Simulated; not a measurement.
# BeH+ (singlet): one geometry, many settings at distance Be1–H2 = 2.982 Å, part 2 of 2

Gaussian basis; the settings change from run to run. Earlier steps stand in the parts before.

### Step 8. CCSD(T) on RHF/pcseg-2

Contents of in.yaml:

```yaml
crystal:
  periodic: [false, false, false]
  atoms:
    - {symbol: Be, position_ang: [0.000000, 0.000000, 0.000000]}
    - {symbol: H, position_ang: [0.000000, 0.000000, 2.982000]}
basis:
  gaussian: {orbitals: pcseg-2}
total_charge: 1
magnetization: {spin_polarized: false}
correlation: {method: ccsd_t, electrons: valence}
```

Launch:

```console
$ dft run in.yaml --threads 1 --pin off --events-out ev --progress --plain --max-ram 2393MiB
```

The log of the run:

```text
Functional definition: HF
  name "HF"
  cite "Fock, Z. Phys. 61, 126 (1930) doi:10.1007/BF01340294"
  parent pbe
  exchange = exact_x
  correlation = 0
218 factors; integrals over basis functions are off by at most 8.8e-4 eV
mean field evaluation 1: about -399.3799 eV, gradient 4.0e0 eV
mean field evaluation 2: about -399.3788 eV, gradient 4.0e0 eV
mean field evaluation 4: about -399.6344 eV, gradient 3.8e-1 eV
mean field evaluation 8: about -399.6359 eV, gradient 9.1e-5 eV
mean field evaluation 16: about -399.6357 eV, gradient 3.7e-1 eV
mean field evaluation 32: about -396.7188 eV, gradient 1.8e-2 eV
mean field -399.63585284 eV, -14.6863467091 hartree, gradient 9.6e-7 eV, S^2 0.000000; 2 other end points of the search recorded, 0 dependent functions left out; unrestricted orbitals would lower it
mean field evaluation 64: about -401.9761 eV, gradient 2.3e0 eV
determinant -399.63585284 eV, -14.6863467091 hartree, with singles and doubles -402.32498781 eV, -14.7851705965 hartree
determinant -396.71882484 eV, -14.5791479072 hartree, with singles and doubles -400.22120336 eV, -14.7078579439 hartree
determinant -396.30572295 eV, -14.5639666926 hartree, with singles and doubles -397.13060290 eV, -14.5942804718 hartree
mean field evaluation 96: about -399.6359 eV, gradient 4.7e-3 eV
unrestricted determinant -402.13934086 eV, -14.7783481968 hartree, S^2 0.9683
reference -399.63585284 eV, -14.6863467091 hartree; 2, 2 occupied and 27, 27 virtual orbitals, 218 factors
second order -1.44818958 eV of doubles, -0.00000000 eV of singles
cycle   1  -1.46152079 eV  change   -4.4e-1 eV  update   1.3e-1
cycle   2  -1.78679256 eV  change   -3.3e-1 eV  update   1.0e-1
cycle   3  -2.01251553 eV  change   -2.3e-1 eV  update   8.2e-2
cycle   4  -2.17874553 eV  change   -1.7e-1 eV  update   6.4e-2
cycle   5  -2.68912966 eV  change   -5.1e-1 eV  update   5.0e-2
cycle   6  -2.61577895 eV  change    7.3e-2 eV  update   8.7e-3
cycle   7  -2.62042538 eV  change   -4.6e-3 eV  update   6.1e-3
cycle   8  -2.66102129 eV  change   -4.1e-2 eV  update   4.1e-3
cycle   9  -2.65791703 eV  change    3.1e-3 eV  update   2.6e-3
cycle  10  -2.64758207 eV  change    1.0e-2 eV  update   2.2e-3
cycle  11  -2.64560822 eV  change    2.0e-3 eV  update   2.4e-4
cycle  12  -2.64619554 eV  change   -5.9e-4 eV  update   1.3e-4
cycle  13  -2.64632845 eV  change   -1.3e-4 eV  update   2.3e-5
cycle  14  -2.64632791 eV  change    5.4e-7 eV  update   9.6e-7
cycle  15  -2.64632530 eV  change    2.6e-6 eV  update   8.8e-7
cycle  16  -2.64632075 eV  change    4.5e-6 eV  update   5.6e-7
cycle  17  -2.64632067 eV  change    7.7e-8 eV  update   4.7e-8
perturbative correction -0.00703658 eV, -0.0002585894 hartree
WARN: these amplitudes may be one of several solutions (largest doubles amplitude 0.66, level shift 3.63 eV)
Total energy: -402.28921009 eV, -14.7838557896 hartree
```

Wall time 0.36 s (1 thread of Intel Xeon at 2.80GHz, shared host).

From the report: correlation -2.6534 eV; T1 0.092; largest double amplitude 0.66. The report flags that the cluster equations may have other roots.

### Step 9. FCI/def2-mTZVP

Contents of in.yaml:

```yaml
crystal:
  periodic: [false, false, false]
  atoms:
    - {symbol: Be, position_ang: [0.000000, 0.000000, 0.000000]}
    - {symbol: H, position_ang: [0.000000, 0.000000, 2.982000]}
basis:
  gaussian: {orbitals: def2-mTZVP}
total_charge: 1
correlation: {method: fci, electrons: all}
```

Launched as before.

The log of the run:

```text
Functional definition: HF
  name "HF"
  cite "Fock, Z. Phys. 61, 126 (1930) doi:10.1007/BF01340294"
  parent pbe
  exchange = exact_x
  correlation = 0
283 factors; integrals over basis functions are off by at most 1.9e-7 eV
mean field evaluation 1: about -399.3555 eV, gradient 4.3e0 eV
mean field evaluation 2: about -399.3548 eV, gradient 4.3e0 eV
mean field evaluation 4: about -399.6620 eV, gradient 4.0e-1 eV
mean field evaluation 8: about -399.6640 eV, gradient 1.1e-4 eV
mean field evaluation 16: about -399.6640 eV, gradient 2.0e-6 eV
mean field -399.66404388 eV, -14.6873827107 hartree, gradient 2.0e-6 eV, S^2 0.000000; 1 other end points of the search recorded, 0 dependent functions left out; unrestricted orbitals would lower it
unrestricted determinant -402.16185705 eV, -14.7791756516 hartree, S^2 0.9686
reference -399.66404388 eV, -14.6873827107 hartree; 2, 2 occupied and 12, 12 virtual orbitals, 283 factors
state -402.66573756 eV, -14.7976929187 hartree
Total energy: -402.66573756 eV, -14.7976929187 hartree
```

It took 0.42 s on 1 thread of Intel Xeon at 2.80GHz, shared host.

From the report: 3,025 determinants, symmetry A1.

### Step 10. NEVPT4(SD)(2,3)/aug-cc-pVDZ

Contents of in.yaml:

```yaml
crystal:
  periodic: [false, false, false]
  atoms:
    - {symbol: Be, position_ang: [0.000000, 0.000000, 0.000000]}
    - {symbol: H, position_ang: [0.000000, 0.000000, 2.982000]}
basis:
  gaussian: {orbitals: aug-cc-pVDZ}
total_charge: 1
correlation: {method: fic_nevpt4_sd, electrons: outside_noble_gas, active_space: {window: {electrons: 2, orbitals: 3}, states: [{multiplicity: 1, weights: [1, 0.5]}, {multiplicity: 3, weights: [1]}]}}
```

Launched as before.

The log of the run:

```text
Functional definition: HF
  name "HF"
  cite "Fock, Z. Phys. 61, 126 (1930) doi:10.1007/BF01340294"
  parent pbe
  exchange = exact_x
  correlation = 0
517 factors; integrals over basis functions are off by at most 2.5e-7 eV
mean field evaluation 1: about -399.4574 eV, gradient 4.0e0 eV
mean field evaluation 2: about -399.4579 eV, gradient 4.0e0 eV
mean field evaluation 4: about -399.7146 eV, gradient 3.5e-1 eV
mean field evaluation 8: about -399.7160 eV, gradient 4.1e-5 eV
mean field evaluation 16: about -396.7544 eV, gradient 4.7e-2 eV
mean field -399.71599470 eV, -14.6892918680 hartree, gradient 8.8e-7 eV, S^2 0.000000; 1 other end points of the search recorded, 0 dependent functions left out; unrestricted orbitals would lower it
reference -399.71599470 eV, -14.6892918680 hartree; 2, 2 occupied and 30, 30 virtual orbitals, 517 factors
state -402.25404776 eV, -14.7825635977 hartree
state -398.38287393 eV, -14.6403005834 hartree
state -402.25404776 eV, -14.7825635977 hartree; corrected -402.29149637 eV, -14.7839398085 hartree
state -398.38287393 eV, -14.6403005834 hartree; corrected -398.45356312 eV, -14.6428983631 hartree
state -402.06889246 eV, -14.7757592658 hartree
state -402.06889246 eV, -14.7757592658 hartree; corrected -402.08678698 eV, -14.7764168772 hartree
Total energy: -401.44202596 eV, -14.7527223469 hartree
```

It took 0.42 s on 1 thread of Intel Xeon at 2.80GHz, shared host.

From the report: 9 determinants; active occupations (of the averaged states) 1.10, 0.74, 0.16.

### Step 11. The runs in one table

 † marks a result that the program doubts.

| level | correlated | functions | energy (eV) | time |
| --- | --- | --- | --- | --- |
| HF/def2-mTZVP (beside a point charge) |  | 14 | -398.8463 | 0.09 s |
| CCSDT on UHF/pcseg-2 † | outside noble gas | 29 | -402.2648 | 2.1 s |
| CCSD(T) on UHF/6-31G* † | valence | 17 | -402.3138 | 0.42 s |
| CCSDT(Q)/B on UHF/def2-mTZVP † | outside noble gas | 14 | -402.2713 | 0.81 s |
| CASCI(2,9)/def2-SVP (mean of several states) |  | 14 | -400.6849 | 0.09 s |
| CCSDT(Q) on UHF/6-31G † | valence | 11 | -402.2326 | 1.8 s |
| CCSD(T) on RHF/pcseg-2 † | valence | 29 | -402.2892 | 0.36 s |
| FCI/def2-mTZVP | all | 14 | -402.6657 | 0.42 s |
| NEVPT4(SD)(2,3)/aug-cc-pVDZ (mean of several states) | outside noble gas | 32 | -401.4420 | 0.42 s |

### Step 12. Outcome

This closing draws on all 2 parts.

| quantity | value |
| --- | --- |
| runs | 9 |
| quickest | HF/def2-mTZVP (beside a point charge), 0.09 s |
| slowest | CCSDT on UHF/pcseg-2 †, 2.1 s |

**Reading.** Total energies in different bases, with other cores or another treatment of relativity can't be set against each other. CCSDT on UHF/pcseg-2 † took 23 times as long as HF/def2-mTZVP (beside a point charge); the jobs differ in more than the method.
